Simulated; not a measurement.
**SiGeCl+ (triplet): one geometry, many settings**

Aim: run SiGeCl+ (triplet) at one geometry under a spread of methods and options, and see what each costs and gives.

Computed with an electronic-structure code, Gaussian basis. Level: the settings change from run to run.

31 further runs of the same task are left out: 15 that didn't finish, 16 set aside as unsound or not needed.

### 1 What is computed

The geometry is a PBE0/def2-TZVP stationary point (not a proven minimum) of the parent state, kept for this charge and spin. No spin-orbit coupling is included. The filled d shell of Ge may be among the frozen orbitals whatever the setting's name suggests; the logs give the count.

3 atoms, charge 1, spin multiplicity 3.

Atoms are counted from 1 here; the program's logs count them from 0.

Bond lengths: Cl1–Si2 2.079 Å, Si2–Ge3 2.394 Å. Angles: Cl1–Si2–Ge3 111.9°.

### 2 CASSCF(10,7)/cc-pVDZ

in.yaml

```yaml
crystal:
  periodic: [false, false, false]
  atoms:
    - {symbol: Cl, position_ang: [0.000000, -0.422560, 2.298070]}
    - {symbol: Si, position_ang: [0.000000, 0.938299, 0.726778]}
    - {symbol: Ge, position_ang: [0.000000, -0.156547, -1.402607]}
basis:
  gaussian: {orbitals: cc-pVDZ}
total_charge: 1
magnetization: {spin_polarized: false, initial_magnetization: 2}
correlation: {active_space: {window: {electrons: 10, orbitals: 7}}}
```

On the command line:

```
dft run in.yaml --threads 1 --pin off --events-out ev --progress --plain --max-ram 2393MiB
```

The log of the run:

```text
Functional definition: HF
  name "HF"
  cite "Fock, Z. Phys. 61, 126 (1930) doi:10.1007/BF01340294"
  parent pbe
  exchange = exact_x
  correlation = 0
708 factors; integrals over basis functions are off by at most 8.7e-4 eV
mean field evaluation 1: about -76827.6867 eV, gradient 2.4e1 eV
mean field evaluation 2: about -76827.8021 eV, gradient 2.4e1 eV
mean field evaluation 4: about -76830.8330 eV, gradient 2.3e0 eV
mean field evaluation 8: about -76830.9597 eV, gradient 4.9e-1 eV
mean field evaluation 16: about -76830.9867 eV, gradient 1.2e-3 eV
mean field evaluation 32: about -76830.9867 eV, gradient 1.9e-6 eV
mean field evaluation 64: about -76830.9800 eV, gradient 3.2e-1 eV
mean field evaluation 96: about -76830.5054 eV, gradient 8.2e-1 eV
mean field -76830.98673454 eV, -2823.4866845809 hartree, gradient 2.5e-6 eV, S^2 2.000000; 9 other end points of the search recorded, 0 dependent functions left out
reference -76830.98673454 eV, -2823.4866845809 hartree; 32, 30 occupied and 31, 33 virtual orbitals, 708 factors
state -76831.51554834 eV, -2823.5061181299 hartree
Total energy: -76831.51554834 eV, -2823.5061181299 hartree
```

Wall time 13 s (1 thread of Arm Neoverse V2, shared host).

From the report: 441 determinants; active occupations 2.00, 2.00, 1.99, 1.95, 1.02, 0.98, 0.06.

### 3 MP2 on ROHF/cc-pVDZ

in.yaml: that of step 2 with these lines changed.

```diff
@@ -10,2 +10,2 @@
 magnetization: {spin_polarized: false, initial_magnetization: 2}
-correlation: {active_space: {window: {electrons: 10, orbitals: 7}}}
+correlation: {method: mp2, electrons: outside_noble_gas}
```

Same command.

The log of the run (excerpt; [...] marks lines left out):

```text
Functional definition: HF
  name "HF"
  cite "Fock, Z. Phys. 61, 126 (1930) doi:10.1007/BF01340294"
  parent pbe
[...]
708 factors; integrals over basis functions are off by at most 8.7e-4 eV
[...]
mean field -76830.98673454 eV, -2823.4866845809 hartree, gradient 2.5e-6 eV, S^2 2.000000; 9 other end points of the search recorded, 0 dependent functions left out
[...]
24 core orbitals not correlated: weight in the atoms' cores, before any rotation towards them, 1.000 or more for the frozen orbitals, at most 0.000 for the correlated occupied ones
reference -76830.98673454 eV, -2823.4866845809 hartree; 8, 6 occupied and 31, 33 virtual orbitals, 708 factors
second order -6.80550281 eV of doubles, -0.08983304 eV of singles
Total energy: -76837.88207038 eV, -2823.7400834995 hartree
```

Run time: 7.5 s. Hardware: 1 thread of Arm Neoverse V2, shared host.

### 4 MP2 on ROHF/cc-pVDZ

in.yaml: that of step 3 with these lines changed.

```diff
@@ -10,2 +10,2 @@
 magnetization: {spin_polarized: false, initial_magnetization: 2}
-correlation: {method: mp2, electrons: outside_noble_gas}
+correlation: {method: mp2, electrons: valence}
```

The command is unchanged.

The log of the run (excerpt; [...] marks lines left out):

```text
Functional definition: HF
  name "HF"
  cite "Fock, Z. Phys. 61, 126 (1930) doi:10.1007/BF01340294"
  parent pbe
[...]
708 factors; integrals over basis functions are off by at most 8.7e-4 eV
[...]
mean field -76830.98673454 eV, -2823.4866845809 hartree, gradient 2.5e-6 eV, S^2 2.000000; 9 other end points of the search recorded, 0 dependent functions left out
[...]
19 core orbitals not correlated: weight in the atoms' cores, before any rotation towards them, 1.000 or more for the frozen orbitals, at most 0.000 for the correlated occupied ones
reference -76830.98673454 eV, -2823.4866845809 hartree; 13, 11 occupied and 31, 33 virtual orbitals, 708 factors
second order -7.24754483 eV of doubles, -0.09290522 eV of singles
Total energy: -76838.32718458 eV, -2823.7564411446 hartree
```

It took 7.5 s on 1 thread of Arm Neoverse V2, shared host.

### 5 CCSD on UHF/cc-pVDZ

in.yaml

```yaml
crystal:
  periodic: [false, false, false]
  atoms:
    - {symbol: Cl, position_ang: [0.000000, -0.422560, 2.298070]}
    - {symbol: Si, position_ang: [0.000000, 0.938299, 0.726778]}
    - {symbol: Ge, position_ang: [0.000000, -0.156547, -1.402607]}
basis:
  gaussian: {orbitals: cc-pVDZ, point_charges: [{charge: -1.00, position_ang: [3.330, 0.836, 0.019]}]}
total_charge: 1
magnetization: {spin_polarized: true, initial_magnetization: 2}
correlation: {method: ccsd, electrons: valence}
output: {forces: true}
```

Launched as before.

The log of the run (excerpt; [...] marks lines left out):

```text
Functional definition: HF
  name "HF"
  cite "Fock, Z. Phys. 61, 126 (1930) doi:10.1007/BF01340294"
  parent pbe
[...]
708 factors; integrals over basis functions are off by at most 8.4e-4 eV
[...]
mean field -76835.44685296 eV, -2823.6505909097 hartree, gradient 2.7e-6 eV, S^2 2.079523; 10 other end points of the search recorded, 0 dependent functions left out
determinant -76835.44685296 eV, -2823.6505909097 hartree, with singles and doubles -76843.51689927 eV, -2823.9471596416 hartree
determinant -76835.22433801 eV, -2823.6424136364 hartree, with singles and doubles -76843.18957956 eV, -2823.9351308642 hartree
determinant -76832.89735641 eV, -2823.5568986397 hartree, with singles and doubles -76840.74337423 eV, -2823.8452344764 hartree
determinant -76835.44685296 eV, -2823.6505909097 hartree, with singles and doubles -76843.52162636 eV, -2823.9473333589 hartree
determinant -76835.22433801 eV, -2823.6424136364 hartree, with singles and doubles -76843.19048921 eV, -2823.9351642933 hartree
19 core orbitals not correlated: weight in the atoms' cores, before any rotation towards them, 1.000 or more for the frozen orbitals, at most 0.000 for the correlated occupied ones
reference -76835.44685296 eV, -2823.6505909097 hartree; 13, 11 occupied and 31, 33 virtual orbitals, 708 factors
second order -6.98134277 eV of doubles, -0.00000000 eV of singles
cycle   1  -8.07476952 eV  change    3.9e-6 eV  update   5.4e-6
[...]
cycle  12  -8.07477187 eV  change    4.4e-9 eV  update   1.1e-7
[...]
Total energy: -76843.52162482 eV, -2823.9473333026 hartree
Atom 0 at     0.000000    -0.422560     2.298070 Å, force    -0.001501     0.386060    -0.454982 eV/Å
Atom 1 at     0.000000     0.938299     0.726778 Å, force     0.874273    -0.021539     1.020561 eV/Å
Atom 2 at     0.000000    -0.156547    -1.402607 Å, force     0.397112    -0.273582    -0.580844 eV/Å
Dipole moment:     0.353413     0.414823    -0.415383 e Å
```

It took 38 s on 1 thread of Arm Neoverse V2, shared host.

From the report: ⟨S²⟩ of the determinant 2.080 (pure triplet: 2.00); correlation -8.0748 eV; T1 0.026; largest double amplitude 0.07.

### 6 CISD/cc-pVDZ

in.yaml

```yaml
crystal:
  periodic: [false, false, false]
  atoms:
    - {symbol: Cl, position_ang: [0.000000, -0.422560, 2.298070]}
    - {symbol: Si, position_ang: [0.000000, 0.938299, 0.726778]}
    - {symbol: Ge, position_ang: [0.000000, -0.156547, -1.402607]}
basis:
  gaussian: {orbitals: cc-pVDZ}
total_charge: 1
magnetization: {spin_polarized: false, initial_magnetization: 2}
correlation: {active_space: {ras: {orbitals: [11, 2, 31], electrons: 24, max_holes: 2, max_particles: 2}, fixed_orbitals: true}}
```

Same command.

The log of the run:

```text
Functional definition: HF
  name "HF"
  cite "Fock, Z. Phys. 61, 126 (1930) doi:10.1007/BF01340294"
  parent pbe
  exchange = exact_x
  correlation = 0
708 factors; integrals over basis functions are off by at most 8.7e-4 eV
mean field evaluation 1: about -76827.6867 eV, gradient 2.4e1 eV
mean field evaluation 2: about -76827.8021 eV, gradient 2.4e1 eV
mean field evaluation 4: about -76830.8330 eV, gradient 2.3e0 eV
mean field evaluation 8: about -76830.9597 eV, gradient 4.9e-1 eV
mean field evaluation 16: about -76830.9867 eV, gradient 1.2e-3 eV
mean field evaluation 32: about -76830.9867 eV, gradient 1.9e-6 eV
mean field evaluation 64: about -76830.9800 eV, gradient 3.2e-1 eV
mean field evaluation 96: about -76830.5054 eV, gradient 8.2e-1 eV
mean field -76830.98673454 eV, -2823.4866845809 hartree, gradient 2.5e-6 eV, S^2 2.000000; 9 other end points of the search recorded, 0 dependent functions left out
reference -76830.98673454 eV, -2823.4866845809 hartree; 32, 30 occupied and 31, 33 virtual orbitals, 708 factors
state -76838.39699678 eV, -2823.7590066955 hartree
Total energy: -76838.39699678 eV, -2823.7590066955 hartree
```

Wall time 43 s (1 thread of Arm Neoverse V2, shared host); peak memory 0.35 GiB.

From the report: 490,552 determinants.

### 7 NEVPT2(2,8)/6-31G

in.yaml

```yaml
crystal:
  periodic: [false, false, false]
  atoms:
    - {symbol: Cl, position_ang: [0.000000, -0.422560, 2.298070]}
    - {symbol: Si, position_ang: [0.000000, 0.938299, 0.726778]}
    - {symbol: Ge, position_ang: [0.000000, -0.156547, -1.402607]}
basis:
  gaussian: {orbitals: 6-31G}
total_charge: 1
magnetization: {spin_polarized: false, initial_magnetization: 2}
correlation: {method: sc_nevpt2, electrons: outside_noble_gas, active_space: {window: {electrons: 2, orbitals: 8}}}
accuracy: high
output: {forces: true}
```

The command is unchanged.

The log of the run (excerpt; [...] marks lines left out):

```text
Functional definition: HF
  name "HF"
  cite "Fock, Z. Phys. 61, 126 (1930) doi:10.1007/BF01340294"
  parent pbe
[...]
963 factors; integrals over basis functions are off by at most 4.0e-9 eV
[...]
mean field -76819.95981950 eV, -2823.0814529275 hartree, gradient 6.1e-8 eV, S^2 2.000000; 14 other end points of the search recorded, 0 dependent functions left out
reference -76819.95981950 eV, -2823.0814529275 hartree; 32, 30 occupied and 23, 25 virtual orbitals, 963 factors
state -76820.14816587 eV, -2823.0883745290 hartree
state -76820.14816587 eV, -2823.0883745290 hartree; corrected -76822.77575883 eV, -2823.1849367894 hartree
WARN: 2 active orbitals are nearly empty or full. The corrections depend on them more than the energy does, and are more stable in an active space without them
[...]
Total energy: -76822.77575883 eV, -2823.1849367894 hartree
Atom 0 at     0.000000    -0.422560     2.298070 Å, force    -0.000000    -1.096126     1.466075 eV/Å
Atom 1 at     0.000000     0.938299     0.726778 Å, force     0.000000     1.484905    -0.460774 eV/Å
Atom 2 at     0.000000    -0.156547    -1.402607 Å, force     0.000000    -0.388780    -1.005301 eV/Å
Dipole moment:    -0.000000     0.363000    -0.854831 e Å
```

It took 92 s on 1 thread of Arm Neoverse V2, shared host.

From the report: 32 determinants; active occupations 0.98, 0.98, 0.02, 0.02, 0.00, 0.00, 0.00, 0.00. The report marks this result as in doubt.

### 8 The runs in one table

Where basis and cores are those of an earlier UCCSDT(Q)/cc-pVDZ run (-76839.3028 eV), and the state is the same kind, the miss against it is given. † marks a result that the program doubts.

| level | correlated | functions | energy (eV) | from UCCSDT(Q) (meV) | time |
| --- | --- | --- | --- | --- | --- |
| CASSCF(10,7)/cc-pVDZ |  | 63 | -76831.5155 | 7787.3 | 13 s |
| MP2 on ROHF/cc-pVDZ | outside noble gas | 63 | -76837.8821 | 1420.7 | 7.5 s |
| MP2 on ROHF/cc-pVDZ | valence | 63 | -76838.3272 |  | 7.5 s |
| CCSD on UHF/cc-pVDZ (beside a point charge) | valence | 63 | -76843.5216 |  | 38 s |
| CISD/cc-pVDZ | valence | 63 | -76838.3970 |  | 43 s |
| NEVPT2(2,8)/6-31G † | outside noble gas | 55 | -76822.7758 |  | 92 s |

### 9 What came out

| quantity | value |
| --- | --- |
| runs | 6 |
| quickest | MP2 on ROHF/cc-pVDZ, 7.5 s |
| slowest | NEVPT2(2,8)/6-31G †, 92 s |

What this shows: Total energies in different bases, with other cores or another treatment of relativity can't be set against each other. NEVPT2(2,8)/6-31G † took 12 times as long as MP2 on ROHF/cc-pVDZ; the jobs differ in more than the method. Hartree-Fock, CASSCF and CASCI lack dynamic correlation by design.
